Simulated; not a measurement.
# BGeHCl (quartet): one geometry, many settings at a displaced geometry (v2)

What do other methods and options give for BGeHCl (quartet) at this geometry, and how long do they take?

Method: the settings change from run to run; program: unnamed code, Gaussian basis.

35 further runs of the same task are left out: 24 that didn't finish, 11 set aside as unsound or not needed.

### Step 1. What is computed

The geometry is a PBE0/def2-TZVP stationary point (not a proven minimum) with its atoms shifted at random (size 0.100 Å). No spin-orbit coupling is included. The filled d shell of Ge may be among the frozen orbitals whatever the setting's name suggests; the logs give the count.

4 atoms, charge 0, spin multiplicity 4.

Atoms are counted from 1 here; the program's logs count them from 0.

Bond lengths: B1–Ge2 1.914 Å, Ge2–Cl3 2.169 Å, Ge2–H4 1.455 Å. Angles: B1–Ge2–Cl3 122.0°, B1–Ge2–H4 131.2°, Cl3–Ge2–H4 104.9°.

As a file:

```xyz
4
charge 0, multiplicity 4
B     0.12601   -1.10286    1.84895
Ge   -0.03886    0.24863    0.50364
Cl    0.03776   -0.22125   -1.61201
H     0.12087    1.69332    0.57247
```

### Step 2. CCSD on UHF/def2-SVP

in.yaml reads:

```yaml
crystal:
  periodic: [false, false, false]
  atoms:
    - {symbol: B, position_ang: [0.126013, -1.102856, 1.848954]}
    - {symbol: Ge, position_ang: [-0.038861, 0.248626, 0.503643]}
    - {symbol: Cl, position_ang: [0.037760, -0.221249, -1.612012]}
    - {symbol: H, position_ang: [0.120868, 1.693320, 0.572473]}
basis:
  gaussian: {orbitals: def2-SVP}
magnetization: {spin_polarized: true, initial_magnetization: 3}
correlation: {method: ccsd, electrons: outside_noble_gas, diis_vectors: 2}
scf: {lower_state_search: off}
```

Run with:

```sh
$ dft run in.yaml --threads 1 --pin off --events-out ev --progress --plain --max-ram 2393MiB
```

Log, shortened:

```text
Functional definition: HF
  name "HF"
  cite "Fock, Z. Phys. 61, 126 (1930) doi:10.1007/BF01340294"
  parent pbe
[...]
671 factors; integrals over basis functions are off by at most 1.4e-3 eV
[...]
mean field -69650.12568185 eV, -2559.5949082572 hartree, gradient 2.6e-6 eV, S^2 3.755979; 0 other end points of the search recorded, 0 dependent functions left out
20 core orbitals not correlated: weight in the atoms' cores, before any rotation towards them, 0.999 or more for the frozen orbitals, at most 0.001 for the correlated occupied ones
reference -69650.12568185 eV, -2559.5949082572 hartree; 9, 6 occupied and 40, 43 virtual orbitals, 671 factors
second order -6.66771282 eV of doubles, -0.00000000 eV of singles
cycle   1  -7.32743485 eV  change   -6.6e-1 eV  update   7.4e-2
[...]
cycle  14  -7.62676182 eV  change   -3.4e-7 eV  update   1.7e-5
Total energy: -69657.75244367 eV, -2559.8751865844 hartree
Checks for a lower state left out: stability, starts, cluster_reference, orbital_swaps, neighbouring_geometries, increment
```

Run time: 7.5 s. Hardware: 1 thread of Intel Xeon at 2.50GHz, shared host.

From the report: ⟨S²⟩ of the determinant 3.756 (pure quartet: 3.75); correlation -7.6268 eV; T1 0.021; largest double amplitude 0.04.

### Step 3. MP2 on UHF/STO-3G

Changes to in.yaml since step 2:

```diff
@@ -8,5 +8,5 @@
 basis:
-  gaussian: {orbitals: def2-SVP}
+  gaussian: {orbitals: STO-3G}
 magnetization: {spin_polarized: true, initial_magnetization: 3}
-correlation: {method: ccsd, electrons: outside_noble_gas, diis_vectors: 2}
+correlation: {method: mp2, electrons: all}
 scf: {lower_state_search: off}
```

Same command.

Log:

```text
Functional definition: HF
  name "HF"
  cite "Fock, Z. Phys. 61, 126 (1930) doi:10.1007/BF01340294"
  parent pbe
  exchange = exact_x
  correlation = 0
these checks for a lower state are left out or cut short: stability, starts, cluster_reference, orbital_swaps, neighbouring_geometries, increment
352 factors; integrals over basis functions are off by at most 4.4e-5 eV
mean field evaluation 1: about -68873.4491 eV, gradient 9.8e0 eV
mean field evaluation 2: about -68873.4759 eV, gradient 9.7e0 eV
mean field evaluation 4: about -68876.1569 eV, gradient 2.6e0 eV
mean field evaluation 8: about -68876.3990 eV, gradient 5.4e-3 eV
mean field -68876.39823994 eV, -2531.1609492184 hartree, gradient 8.8e-6 eV, S^2 3.754563; 0 other end points of the search recorded, 0 dependent functions left out
reference -68876.39823994 eV, -2531.1609492184 hartree; 29, 26 occupied and 4, 7 virtual orbitals, 352 factors
second order -1.21391266 eV of doubles, -0.00000000 eV of singles
Total energy: -68877.61215260 eV, -2531.2055596859 hartree
Checks for a lower state left out: stability, starts, cluster_reference, orbital_swaps, neighbouring_geometries, increment
```

It took 1.4 s on 1 thread of Intel Xeon at 2.50GHz, shared host.

From the report: ⟨S²⟩ of the determinant 3.755 (pure quartet: 3.75).

### Step 4. CCSD(T) on UHF/def2-SVP

Changes to in.yaml since step 3:

```diff
@@ -8,5 +8,4 @@
 basis:
-  gaussian: {orbitals: STO-3G}
+  gaussian: {orbitals: def2-SVP}
 magnetization: {spin_polarized: true, initial_magnetization: 3}
-correlation: {method: mp2, electrons: all}
-scf: {lower_state_search: off}
+correlation: {method: ccsd_t, electrons: outside_noble_gas, diis_vectors: 12}
```

Launched as before.

Log, shortened:

```text
Functional definition: HF
  name "HF"
  cite "Fock, Z. Phys. 61, 126 (1930) doi:10.1007/BF01340294"
  parent pbe
[...]
671 factors; integrals over basis functions are off by at most 1.4e-3 eV
[...]
mean field -69650.12568185 eV, -2559.5949082572 hartree, gradient 2.6e-6 eV, S^2 3.755979; 1 other end points of the search recorded, 0 dependent functions left out
determinant -69650.12568185 eV, -2559.5949082572 hartree, with singles and doubles -69657.75147672 eV, -2559.8751510497 hartree
determinant -69648.36127272 eV, -2559.5300674174 hartree, with singles and doubles -69655.73584594 eV, -2559.8010779846 hartree
20 core orbitals not correlated: weight in the atoms' cores, before any rotation towards them, 0.999 or more for the frozen orbitals, at most 0.001 for the correlated occupied ones
reference -69650.12568185 eV, -2559.5949082572 hartree; 9, 6 occupied and 40, 43 virtual orbitals, 671 factors
second order -6.66771282 eV of doubles, -0.00000000 eV of singles
cycle   1  -7.62625661 eV  change   -4.6e-4 eV  update   1.0e-3
[...]
cycle   9  -7.62676517 eV  change    2.1e-7 eV  update   4.3e-6
perturbative correction -0.22729940 eV, -0.0083530990 hartree
Total energy: -69657.97974643 eV, -2559.8835398067 hartree
```

Wall time 21 s (1 thread of Intel Xeon at 2.50GHz, shared host).

From the report: ⟨S²⟩ of the determinant 3.756 (pure quartet: 3.75); correlation -7.8541 eV; T1 0.021; largest double amplitude 0.04.

### Step 5. MP2 on ROHF/cc-pVDZ

Changes to in.yaml since step 4:

```diff
@@ -8,4 +8,5 @@
 basis:
-  gaussian: {orbitals: def2-SVP}
-magnetization: {spin_polarized: true, initial_magnetization: 3}
-correlation: {method: ccsd_t, electrons: outside_noble_gas, diis_vectors: 12}
+  gaussian: {orbitals: cc-pVDZ}
+magnetization: {spin_polarized: false, initial_magnetization: 3}
+correlation: {method: mp2, electrons: valence}
+output: {forces: true}
```

Launched as before.

Log, shortened:

```text
Functional definition: HF
  name "HF"
  cite "Fock, Z. Phys. 61, 126 (1930) doi:10.1007/BF01340294"
  parent pbe
[...]
698 factors; integrals over basis functions are off by at most 1.0e-3 eV
[...]
mean field -69661.05733157 eV, -2559.9966389748 hartree, gradient 2.6e-6 eV, S^2 3.750000; 0 other end points of the search recorded, 0 dependent functions left out
15 core orbitals not correlated: weight in the atoms' cores, before any rotation towards them, 1.000 or more for the frozen orbitals, at most 0.000 for the correlated occupied ones
reference -69661.05733157 eV, -2559.9966389748 hartree; 14, 11 occupied and 35, 38 virtual orbitals, 698 factors
second order -7.26905146 eV of doubles, -0.03467122 eV of singles
[...]
Total energy: -69668.36105426 eV, -2560.2650458328 hartree
Atom 0 at     0.126013    -1.102856     1.848954 Å, force    -0.123959    -0.144415     0.209429 eV/Å
Atom 1 at    -0.038861     0.248626     0.503643 Å, force     0.214738    -1.460651    -0.288321 eV/Å
Atom 2 at     0.037760    -0.221249    -1.612012 Å, force    -0.099388     0.070981     0.036456 eV/Å
Atom 3 at     0.120868     1.693320     0.572473 Å, force     0.008609     1.534085     0.042436 eV/Å
Dipole moment:    -0.040164     0.347651     0.128511 e Å
```

Wall time 12 s (1 thread of Intel Xeon at 2.50GHz, shared host).

### Step 6. HF/cc-pVDZ

Changes to in.yaml since step 5:

```diff
@@ -10,3 +10,3 @@
 magnetization: {spin_polarized: false, initial_magnetization: 3}
-correlation: {method: mp2, electrons: valence}
-output: {forces: true}
+hamiltonian: {xc: hf}
+output: {forces: true, orbitals: {seedname: orbitals}}
```

The command is unchanged.

Log, shortened:

```text
Functional definition: HF
  name "HF"
  cite "Fock, Z. Phys. 61, 126 (1930) doi:10.1007/BF01340294"
  parent pbe
[...]
698 factors; integrals over basis functions are off by at most 1.0e-3 eV
[...]
mean field -69661.05733157 eV, -2559.9966389748 hartree, gradient 5.1e-5 eV, S^2 3.750000; 0 other end points of the search recorded, 0 dependent functions left out
[...]
reference -69661.05733157 eV, -2559.9966389748 hartree; 29, 26 occupied and 35, 38 virtual orbitals, 698 factors
Total energy: -69661.05733157 eV, -2559.9966389748 hartree
Atom 0 at     0.126013    -1.102856     1.848954 Å, force    -0.130157    -0.026347     0.058329 eV/Å
Atom 1 at    -0.038861     0.248626     0.503643 Å, force     0.207315    -1.497115    -0.086229 eV/Å
Atom 2 at     0.037760    -0.221249    -1.612012 Å, force    -0.089659     0.034925    -0.016530 eV/Å
Atom 3 at     0.120868     1.693320     0.572473 Å, force     0.012500     1.488537     0.044429 eV/Å
Dipole moment:    -0.039520     0.347842     0.222920 e Å
```

Run time: 6.5 s. Hardware: 1 thread of Intel Xeon at 2.50GHz, shared host.

### Step 7. CISD/cc-pVDZ

Changes to in.yaml since step 6:

```diff
@@ -10,3 +10,3 @@
 magnetization: {spin_polarized: false, initial_magnetization: 3}
-hamiltonian: {xc: hf}
-output: {forces: true, orbitals: {seedname: orbitals}}
+correlation: {active_space: {ras: {orbitals: [6, 3, 35], electrons: 15, max_holes: 2, max_particles: 2}, fixed_orbitals: true}}
+accuracy: high
```

Launched as before.

Log:

```text
Functional definition: HF
  name "HF"
  cite "Fock, Z. Phys. 61, 126 (1930) doi:10.1007/BF01340294"
  parent pbe
  exchange = exact_x
  correlation = 0
1381 factors; integrals over basis functions are off by at most 4.4e-9 eV
mean field evaluation 1: about -69658.7747 eV, gradient 1.4e1 eV
mean field evaluation 2: about -69658.8105 eV, gradient 1.4e1 eV
mean field evaluation 4: about -69660.8558 eV, gradient 2.8e0 eV
mean field evaluation 8: about -69661.0548 eV, gradient 3.4e-1 eV
mean field evaluation 16: about -69661.0576 eV, gradient 1.1e-6 eV
mean field -69661.05755108 eV, -2559.9966470415 hartree, gradient 3.7e-8 eV, S^2 3.750000; 0 other end points of the search recorded, 0 dependent functions left out
reference -69661.05755108 eV, -2559.9966470415 hartree; 29, 26 occupied and 35, 38 virtual orbitals, 1381 factors
state -69668.03948434 eV, -2560.2532283564 hartree
Total energy: -69668.03948434 eV, -2560.2532283564 hartree
```

Wall time 72 s (1 thread of Intel Xeon at 2.50GHz, shared host).

From the report: 579,664 determinants.

### Step 8. BCCD on ROHF/cc-pVDZ

Changes to in.yaml since step 7:

```diff
@@ -10,3 +10,3 @@
 magnetization: {spin_polarized: false, initial_magnetization: 3}
-correlation: {active_space: {ras: {orbitals: [6, 3, 35], electrons: 15, max_holes: 2, max_particles: 2}, fixed_orbitals: true}}
+correlation: {method: bccd, electrons: outside_noble_gas}
 accuracy: high
```

Same command.

Log, shortened:

```text
Functional definition: HF
  name "HF"
  cite "Fock, Z. Phys. 61, 126 (1930) doi:10.1007/BF01340294"
  parent pbe
[...]
1381 factors; integrals over basis functions are off by at most 4.4e-9 eV
[...]
mean field -69661.05755108 eV, -2559.9966470415 hartree, gradient 3.7e-8 eV, S^2 3.750000; 1 other end points of the search recorded, 0 dependent functions left out
determinant -69661.05755108 eV, -2559.9966470415 hartree, with singles and doubles -69668.77003594 eV, -2560.2800756324 hartree
determinant -69659.27024112 eV, -2559.9309646121 hartree, with singles and doubles -69666.76462530 eV, -2560.2063781507 hartree
20 core orbitals not correlated: weight in the atoms' cores, before any rotation towards them, 0.999 or more for the frozen orbitals, at most 0.001 for the correlated occupied ones
reference -69661.05755108 eV, -2559.9966470415 hartree; 9, 6 occupied and 35, 38 virtual orbitals, 1381 factors
second order -6.72323239 eV of doubles, -0.03284279 eV of singles
cycle   1  -7.70402510 eV  change    8.5e-3 eV  update   7.0e-3
[...]
cycle  25  -7.70214594 eV  change  -2.5e-10 eV  update   1.1e-9
Total energy: -69668.75969702 eV, -2560.2796956839 hartree
```

It took 36 s on 1 thread of Intel Xeon at 2.50GHz, shared host; peak memory 0.34 GiB.

From the report: correlation -7.7021 eV; largest double amplitude 0.04.

### Step 9. CCSD(T) on ROHF/def2-SVP

Changes to in.yaml since step 8:

```diff
@@ -8,5 +8,7 @@
 basis:
-  gaussian: {orbitals: cc-pVDZ}
+  gaussian: {orbitals: def2-SVP}
 magnetization: {spin_polarized: false, initial_magnetization: 3}
-correlation: {method: bccd, electrons: outside_noble_gas}
+correlation: {method: ccsd_t, electrons: outside_noble_gas}
 accuracy: high
+scf: {omitted_lower_state_checks: [cluster_reference]}
+output: {forces: true}
```

The command is unchanged.

Log, shortened:

```text
Functional definition: HF
  name "HF"
  cite "Fock, Z. Phys. 61, 126 (1930) doi:10.1007/BF01340294"
  parent pbe
[...]
1337 factors; integrals over basis functions are off by at most 4.1e-9 eV
[...]
mean field -69650.07228040 eV, -2559.5929457902 hartree, gradient 4.4e-8 eV, S^2 3.750000; 0 other end points of the search recorded, 0 dependent functions left out
20 core orbitals not correlated: weight in the atoms' cores, before any rotation towards them, 0.999 or more for the frozen orbitals, at most 0.001 for the correlated occupied ones
reference -69650.07228040 eV, -2559.5929457902 hartree; 9, 6 occupied and 40, 43 virtual orbitals, 1337 factors
second order -6.70357779 eV of doubles, -0.03210233 eV of singles
cycle   1  -7.38957001 eV  change   -6.5e-1 eV  update   7.3e-2
[...]
cycle  27  -7.67701352 eV  change  -3.7e-10 eV  update   1.2e-9
perturbative correction -0.22861540 eV, -0.0084014610 hartree
[...]
Total energy: -69657.97790932 eV, -2559.8834722944 hartree
Atom 0 at     0.126013    -1.102856     1.848954 Å, force    -0.101872    -0.266565     0.350478 eV/Å
Atom 1 at    -0.038861     0.248626     0.503643 Å, force     0.159851    -1.508363    -0.378240 eV/Å
Atom 2 at     0.037760    -0.221249    -1.612012 Å, force    -0.095044     0.044213    -0.052509 eV/Å
Atom 3 at     0.120868     1.693320     0.572473 Å, force     0.037065     1.730714     0.080270 eV/Å
Dipole moment:    -0.036825     0.340375     0.053942 e Å
Checks for a lower state left out: cluster_reference
```

Wall time 68 s (1 thread of Intel Xeon at 2.50GHz, shared host); peak memory 0.45 GiB.

From the report: correlation -7.9056 eV; T1 0.021; largest double amplitude 0.04.

### Step 10. HF/cc-pVDZ

in.yaml reads:

```yaml
crystal:
  periodic: [false, false, false]
  atoms:
    - {symbol: B, position_ang: [0.126013, -1.102856, 1.848954]}
    - {symbol: Ge, position_ang: [-0.038861, 0.248626, 0.503643]}
    - {symbol: Cl, position_ang: [0.037760, -0.221249, -1.612012]}
    - {symbol: H, position_ang: [0.120868, 1.693320, 0.572473]}
basis:
  gaussian: {orbitals: cc-pVDZ, fitting: {mean_field: def2-universal-jkfit}}
magnetization: {spin_polarized: false, initial_magnetization: 3}
hamiltonian: {xc: hf}
output: {forces: true, orbitals: {seedname: orbitals}}
```

Same command.

Log, shortened:

```text
Functional definition: HF
  name "HF"
  cite "Fock, Z. Phys. 61, 126 (1930) doi:10.1007/BF01340294"
  parent pbe
[...]
487 factors; integrals over basis functions are off by at most 3.1e-1 eV
[...]
mean field -69661.05483793 eV, -2559.9965473350 hartree, gradient 2.7e-5 eV, S^2 3.750000; 0 other end points of the search recorded, 0 dependent functions left out
[...]
reference -69661.05483793 eV, -2559.9965473350 hartree; 29, 26 occupied and 35, 38 virtual orbitals, 487 factors
Total energy: -69661.05483793 eV, -2559.9965473350 hartree
Atom 0 at     0.126013    -1.102856     1.848954 Å, force    -0.130090    -0.026043     0.058213 eV/Å
Atom 1 at    -0.038861     0.248626     0.503643 Å, force     0.206988    -1.498172    -0.085934 eV/Å
Atom 2 at     0.037760    -0.221249    -1.612012 Å, force    -0.089596     0.034964    -0.016778 eV/Å
Atom 3 at     0.120868     1.693320     0.572473 Å, force     0.012699     1.489251     0.044499 eV/Å
Dipole moment:    -0.039510     0.347872     0.222909 e Å
```

Wall time 4 s (1 thread of Intel Xeon at 2.50GHz, shared host).

### Step 11. The runs in one table

Where basis and cores are those of an earlier UCCSDT(Q)/cc-pVDZ run (-69669.0553 eV), and the state is the same kind, the miss against it is given.

```csv
level,correlated,functions,energy (eV),from UCCSDT(Q) (meV),time
CCSD on UHF/def2-SVP,outside noble gas,69,-69657.7524,,7.5 s
MP2 on UHF/STO-3G,all,33,-68877.6122,,1.4 s
CCSD(T) on UHF/def2-SVP,outside noble gas,69,-69657.9797,,21 s
MP2 on ROHF/cc-pVDZ,valence,64,-69668.3611,,12 s
HF/cc-pVDZ,,64,-69661.0573,7998.0,6.5 s
CISD/cc-pVDZ,outside noble gas,64,-69668.0395,1015.9,72 s
BCCD on ROHF/cc-pVDZ,outside noble gas,64,-69668.7597,295.6,36 s
CCSD(T) on ROHF/def2-SVP,outside noble gas,69,-69657.9779,,68 s
HF/cc-pVDZ,,64,-69661.0548,8000.5,4 s
```

### Step 12. Results

| quantity | value |
| --- | --- |
| runs | 9 |
| quickest | MP2 on UHF/STO-3G, 1.4 s |
| slowest | CISD/cc-pVDZ, 72 s |

**Reading.** Total energies in different bases, with other cores or another treatment of relativity can't be set against each other. CISD/cc-pVDZ took 53 times as long as MP2 on UHF/STO-3G; the jobs differ in more than the method. Among the correlated runs with a miss given, it spans +296 to +1016 meV. Hartree-Fock, CASSCF and CASCI lack dynamic correlation by design.
